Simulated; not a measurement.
# C2H6Al2: single points with varied inputs

How do the results and run time of C2H6Al2 respond when the settings are drawn wide?

Method: the settings change from run to run; program: unnamed code, Gaussian basis.

### Step 1. The relaxed structure

The geometry comes from an earlier relaxation with PBE0-D4 in a triple-zeta def2 set; it is a stationary point, not always the lowest conformer.

10 atoms, charge 0, spin multiplicity 1.

Atoms are counted from 1 here; the program's logs count them from 0.

Bond lengths: Al1–C2 1.863 Å, Al1–Al4 2.528 Å, Al1–H5 1.571 Å, Al1–H6 1.745 Å, C2–C3 1.520 Å, C2–Al4 2.090 Å, C2–H7 1.088 Å, C3–Al4 1.936 Å, C3–H8 1.090 Å, C3–H9 1.086 Å, Al4–H6 1.775 Å, Al4–H10 1.574 Å. Angles: C2–Al1–Al4 54.3°, C2–Al1–H5 149.0°, C2–Al1–H6 94.1°, Al4–Al1–H5 147.8°, Al4–Al1–H6 44.6°, H5–Al1–H6 116.1°, Al1–C2–C3 120.8°, Al1–C2–Al4 79.3°, Al1–C2–H7 122.0°, C3–C2–Al4 62.5°, C3–C2–H7 117.2°, Al4–C2–H7 129.9°, C2–C3–Al4 73.3°, C2–C3–H8 113.9°, C2–C3–H9 117.4°, Al4–C3–H8 114.5°, Al4–C3–H9 122.3°, H8–C3–H9 110.7° and more.

### Step 2. BHLYP/cc-pVDZ

Set apart from the defaults: charge +1, multiplicity 2, atoms shaken by 0.08 Å, a grid of angular degree 23, high accuracy.

in.yaml

```yaml
crystal:
  periodic: [false, false, false]
  atoms:
    - {symbol: Al, position_ang: [-1.249545, 1.013586, -0.546109]}
    - {symbol: C, position_ang: [-0.638118, -0.679309, -0.041141]}
    - {symbol: C, position_ang: [0.470305, -0.912846, 1.016503]}
    - {symbol: Al, position_ang: [1.287067, 0.330392, -0.462066]}
    - {symbol: H, position_ang: [-2.392137, 1.888028, -1.148246]}
    - {symbol: H, position_ang: [0.174436, 1.887670, 0.023510]}
    - {symbol: H, position_ang: [-0.890872, -1.656590, -0.753182]}
    - {symbol: H, position_ang: [0.884263, -1.971322, 0.940860]}
    - {symbol: H, position_ang: [0.073978, -0.788183, 2.009813]}
    - {symbol: H, position_ang: [2.407015, 0.719343, -1.268154]}
basis:
  gaussian: {orbitals: cc-pVDZ, final_grid: {core_spheres: 8, valence_spheres: 7, degree: 23}}
total_charge: 1
magnetization: {spin_polarized: true, initial_magnetization: 1}
hamiltonian: {xc: {name: BHLYP}}
accuracy: high
output: {forces: true}
```

Started as:

```bash
$ dft run in.yaml --threads 2 --pin off --events-out ev --progress --plain --max-ram 4352MiB
```

The log of the run (excerpt; [...] marks lines left out):

```text
Functional definition: BHLYP
  name "BHLYP"
  cite "Becke, J. Chem. Phys. 98, 1372 (1993) doi:10.1063/1.464304"
  cite "Becke, Phys. Rev. A 38, 3098 (1988) doi:10.1103/PhysRevA.38.3098"
  cite "Lee, Yang & Parr, Phys. Rev. B 37, 785 (1988) doi:10.1103/PhysRevB.37.785"
[...]
2259 factors; integrals over basis functions are off by at most 3.8e-9 eV
[...]
mean field -15354.11819252 eV, -564.2534361800 hartree, gradient 8.4e-8 eV, S^2 0.757303; 0 other end points of the search recorded, 0 dependent functions left out
[...]
reference -15354.11821931 eV, -564.2534371647 hartree; 22, 21 occupied and 72, 73 virtual orbitals, 2259 factors
Total energy: -15354.11821931 eV, -564.2534371647 hartree
Atom 0 at    -1.249545     1.013586    -0.546109 Å, force    -0.877168     1.794021     0.401143 eV/Å
Atom 1 at    -0.638118    -0.679309    -0.041141 Å, force     1.309443    -4.192157    -1.153303 eV/Å
Atom 2 at     0.470305    -0.912846     1.016503 Å, force    -1.602908    -2.040820    -2.868578 eV/Å
Atom 3 at     1.287067     0.330392    -0.462066 Å, force    -1.825586    -0.041740     3.001842 eV/Å
Atom 4 at    -2.392137     1.888028    -1.148246 Å, force     0.075991    -0.214128    -0.026091 eV/Å
Atom 5 at     0.174436     1.887670     0.023510 Å, force     0.185958    -0.821516    -0.697711 eV/Å
Atom 6 at    -0.890872    -1.656590    -0.753182 Å, force     0.780329     2.548046     1.892526 eV/Å
Atom 7 at     0.884263    -1.971322     0.940860 Å, force    -0.423954     1.364181     0.043900 eV/Å
Atom 8 at     0.073978    -0.788183     2.009813 Å, force     0.684130     1.195019     0.778691 eV/Å
Atom 9 at     2.407015     0.719343    -1.268154 Å, force     1.693765     0.409095    -1.372420 eV/Å
Dipole moment:     0.014557    -0.027999    -0.168068 e Å
```

Wall time 7 s (2 threads of Arm Neoverse V1, shared host).

Largest force 4.541 eV/Å, ⟨S²⟩ 0.757.

### Step 3. PBE/pcseg-2

This run has charge -1, multiplicity 2, atoms shaken by 0.03 Å, D3(BJ) dispersion, relativity set to none.

in.yaml

```yaml
crystal:
  periodic: [false, false, false]
  atoms:
    - {symbol: Al, position_ang: [-1.282170, 0.961066, -0.470884]}
    - {symbol: C, position_ang: [-0.656038, -0.705989, -0.118053]}
    - {symbol: C, position_ang: [0.446557, -0.933215, 1.047214]}
    - {symbol: Al, position_ang: [1.115376, 0.380746, -0.224872]}
    - {symbol: H, position_ang: [-2.335627, 1.876476, -1.123667]}
    - {symbol: H, position_ang: [0.128100, 1.743850, 0.018699]}
    - {symbol: H, position_ang: [-0.925815, -1.575955, -0.635987]}
    - {symbol: H, position_ang: [0.954593, -1.853818, 0.951871]}
    - {symbol: H, position_ang: [0.124636, -0.696893, 1.986052]}
    - {symbol: H, position_ang: [2.410006, 0.699904, -1.161939]}
basis:
  gaussian: {orbitals: pcseg-2}
total_charge: -1
magnetization: {spin_polarized: true, initial_magnetization: 1}
hamiltonian: {xc: {name: PBE}, dispersion: d3bj, pseudopotentials: {relativity: none}}
output: {forces: true}
```

The command is unchanged.

The log of the run (excerpt; [...] marks lines left out):

```text
Functional definition: PBE
  name "PBE"
  cite "Perdew, Burke & Ernzerhof, Phys. Rev. Lett. 77, 3865 (1996) doi:10.1103/PhysRevLett.77.3865"
  parent pbe
[...]
1152 factors; their error is unknown
[...]
mean field -15354.67948403 eV, -564.2740632626 hartree, gradient 1.1e-5 eV, S^2 0.752810; 5 other end points of the search recorded, 0 dependent functions left out
[...]
reference -15354.67954315 eV, -564.2740654350 hartree; 23, 22 occupied and 189, 190 virtual orbitals, 1152 factors
Total energy: -15354.88672175 eV, -564.2816791082 hartree
Atom 0 at    -1.282170     0.961066    -0.470884 Å, force    -1.350053     1.535245     0.568377 eV/Å
Atom 1 at    -0.656038    -0.705989    -0.118053 Å, force     2.364862    -0.778735     1.531754 eV/Å
Atom 2 at     0.446557    -0.933215     1.047214 Å, force    -0.736509     0.956334    -3.301909 eV/Å
Atom 3 at     1.115376     0.380746    -0.224872 Å, force     0.423880    -0.088667    -0.530475 eV/Å
Atom 4 at    -2.335627     1.876476    -1.123667 Å, force    -0.482607     0.330320    -0.594129 eV/Å
Atom 5 at     0.128100     1.743850     0.018699 Å, force     0.408890     0.610793     0.238576 eV/Å
Atom 6 at    -0.925815    -1.575955    -0.635987 Å, force    -0.256741    -1.471448    -0.946011 eV/Å
Atom 7 at     0.954593    -1.853818     0.951871 Å, force     0.569878    -1.408720     0.017015 eV/Å
Atom 8 at     0.124636    -0.696893     1.986052 Å, force    -0.826200     0.621983     2.862633 eV/Å
Atom 9 at     2.410006     0.699904    -1.161939 Å, force    -0.115400    -0.307105     0.154169 eV/Å
Dipole moment:     0.395114    -0.488483     0.144856 e Å
```

It took 14 s on 2 threads of Arm Neoverse V1, shared host.

Largest force 3.516 eV/Å, ⟨S²⟩ 0.753.

### Step 4. PBE/aug-pcseg-2

Set apart from the defaults: atoms shaken by 0.15 Å, density fitting with def2-universal-jkfit, D4 dispersion, relativity set to scalar, the search for lower states set to light.

in.yaml

```yaml
crystal:
  periodic: [false, false, false]
  atoms:
    - {symbol: Al, position_ang: [-1.257071, 0.869872, -0.483744]}
    - {symbol: C, position_ang: [-0.495413, -0.871684, -0.232095]}
    - {symbol: C, position_ang: [0.598048, -1.109538, 0.956827]}
    - {symbol: Al, position_ang: [1.316391, 0.338444, -0.597239]}
    - {symbol: H, position_ang: [-2.853615, 1.717894, -1.075733]}
    - {symbol: H, position_ang: [-0.310531, 1.821037, 0.318537]}
    - {symbol: H, position_ang: [-0.982617, -1.736570, -0.781760]}
    - {symbol: H, position_ang: [0.748536, -1.984097, 0.824004]}
    - {symbol: H, position_ang: [0.418524, -0.945337, 1.899536]}
    - {symbol: H, position_ang: [2.496557, 0.694117, -1.251874]}
basis:
  gaussian: {orbitals: aug-pcseg-2, fitting: {mean_field: def2-universal-jkfit}}
hamiltonian: {xc: {name: PBE}, dispersion: d4, pseudopotentials: {relativity: scalar}}
scf: {lower_state_search: light}
output: {forces: true}
```

The command is unchanged.

The log of the run (excerpt; [...] marks lines left out):

```text
Functional definition: PBE
  name "PBE"
  cite "Perdew, Burke & Ernzerhof, Phys. Rev. Lett. 77, 3865 (1996) doi:10.1103/PhysRevLett.77.3865"
  parent pbe
[...]
514 factors; integrals over basis functions are off by at most 1.3e0 eV
[...]
mean field -15374.28245042 eV, -564.9944589899 hartree, gradient 4.9e-5 eV, S^2 0.000000; 0 other end points of the search recorded, 0 dependent functions left out
[...]
reference -15374.28252194 eV, -564.9944616182 hartree; 22, 22 occupied and 308, 308 virtual orbitals, 514 factors
Total energy: -15374.49250534 eV, -565.0021783660 hartree
Relativity: scalar
Atom 0 at    -1.257071     0.869872    -0.483744 Å, force    -2.651405     0.007348    -0.756635 eV/Å
Atom 1 at    -0.495413    -0.871684    -0.232095 Å, force    -0.118664     0.889381     0.975346 eV/Å
Atom 2 at     0.598048    -1.109538     0.956827 Å, force    -1.755279    10.197129    -6.731697 eV/Å
Atom 3 at     1.316391     0.338444    -0.597239 Å, force    -4.474175    -2.860005     3.466960 eV/Å
Atom 4 at    -2.853615     1.717894    -1.075733 Å, force     1.844128    -1.032300     0.487887 eV/Å
Atom 5 at    -0.310531     1.821037     0.318537 Å, force     1.430758     0.493238     0.208341 eV/Å
Atom 6 at    -0.982617    -1.736570    -0.781760 Å, force     1.096278     0.604110     0.485905 eV/Å
Atom 7 at     0.748536    -1.984097     0.824004 Å, force     3.205008   -11.252473    -1.667367 eV/Å
Atom 8 at     0.418524    -0.945337     1.899536 Å, force    -1.507589     1.844497     5.107556 eV/Å
Atom 9 at     2.496557     0.694117    -1.251874 Å, force     2.930941     1.109077    -1.576297 eV/Å
Dipole moment:     0.247809    -0.032303    -0.101215 e Å
```

Run time: 9 s. Hardware: 2 threads of Arm Neoverse V1, shared host; peak memory 0.49 GiB.

Largest force 12.344 eV/Å, dipole 1.30 D.

### Step 5. PBE/cc-pVTZ

Options: charge +1, multiplicity 2, a point charge of 0.50 e beside it, D3(BJ) with three-body dispersion.

in.yaml

```yaml
crystal:
  periodic: [false, false, false]
  atoms:
    - {symbol: Al, position_ang: [-1.286956, 0.968848, -0.497554]}
    - {symbol: C, position_ang: [-0.601224, -0.721231, -0.116452]}
    - {symbol: C, position_ang: [0.447058, -0.909599, 0.967583]}
    - {symbol: Al, position_ang: [1.163494, 0.386841, -0.278637]}
    - {symbol: H, position_ang: [-2.386813, 1.850403, -1.191399]}
    - {symbol: H, position_ang: [0.147412, 1.808543, 0.034796]}
    - {symbol: H, position_ang: [-0.920489, -1.608328, -0.659754]}
    - {symbol: H, position_ang: [0.938523, -1.882604, 0.941416]}
    - {symbol: H, position_ang: [0.168813, -0.646419, 1.983791]}
    - {symbol: H, position_ang: [2.413482, 0.702346, -1.180890]}
basis:
  gaussian: {orbitals: cc-pVTZ, point_charges: [{charge: 0.50, position_ang: [5.305, -0.428, 0.650]}]}
total_charge: 1
magnetization: {spin_polarized: true, initial_magnetization: 1}
hamiltonian: {xc: {name: PBE}, dispersion: d3bjatm}
output: {forces: true}
```

Same command.

The log of the run (excerpt; [...] marks lines left out):

```text
Functional definition: PBE
  name "PBE"
  cite "Perdew, Burke & Ernzerhof, Phys. Rev. Lett. 77, 3865 (1996) doi:10.1103/PhysRevLett.77.3865"
  parent pbe
[...]
1234 factors; their error is unknown
[...]
mean field -15345.88815938 eV, -563.9509880405 hartree, gradient 9.1e-6 eV, S^2 0.753027; 0 other end points of the search recorded, 0 dependent functions left out
[...]
reference -15345.88821146 eV, -563.9509899547 hartree; 22, 21 occupied and 190, 191 virtual orbitals, 1234 factors
Total energy: -15346.09397477 eV, -563.9585516168 hartree
Atom 0 at    -1.286956     0.968848    -0.497554 Å, force    -1.499310     1.710259    -0.292043 eV/Å
Atom 1 at    -0.601224    -0.721231    -0.116452 Å, force     0.918307    -1.554012     1.364219 eV/Å
Atom 2 at     0.447058    -0.909599     0.967583 Å, force    -1.484649    -1.179062    -0.935192 eV/Å
Atom 3 at     1.163494     0.386841    -0.278637 Å, force     1.250753     1.216157    -0.201321 eV/Å
Atom 4 at    -2.386813     1.850403    -1.191399 Å, force     0.008061    -0.087417     0.072654 eV/Å
Atom 5 at     0.147412     1.808543     0.034796 Å, force     0.156386    -0.176140    -0.161919 eV/Å
Atom 6 at    -0.920489    -1.608328    -0.659754 Å, force     0.269113    -0.268139    -0.290746 eV/Å
Atom 7 at     0.938523    -1.882604     0.941416 Å, force    -0.111577    -0.295197     0.067543 eV/Å
Atom 8 at     0.168813    -0.646419     1.983791 Å, force     0.266054     0.761799     0.341592 eV/Å
Atom 9 at     2.413482     0.702346    -1.180890 Å, force     0.009612    -0.108685     0.019578 eV/Å
Dipole moment:    -0.364264     0.067536     0.019522 e Å
```

It took 7.5 s on 2 threads of Arm Neoverse V1, shared host.

Largest force 2.293 eV/Å, ⟨S²⟩ 0.753.

(Continued in part 2 of 2.)
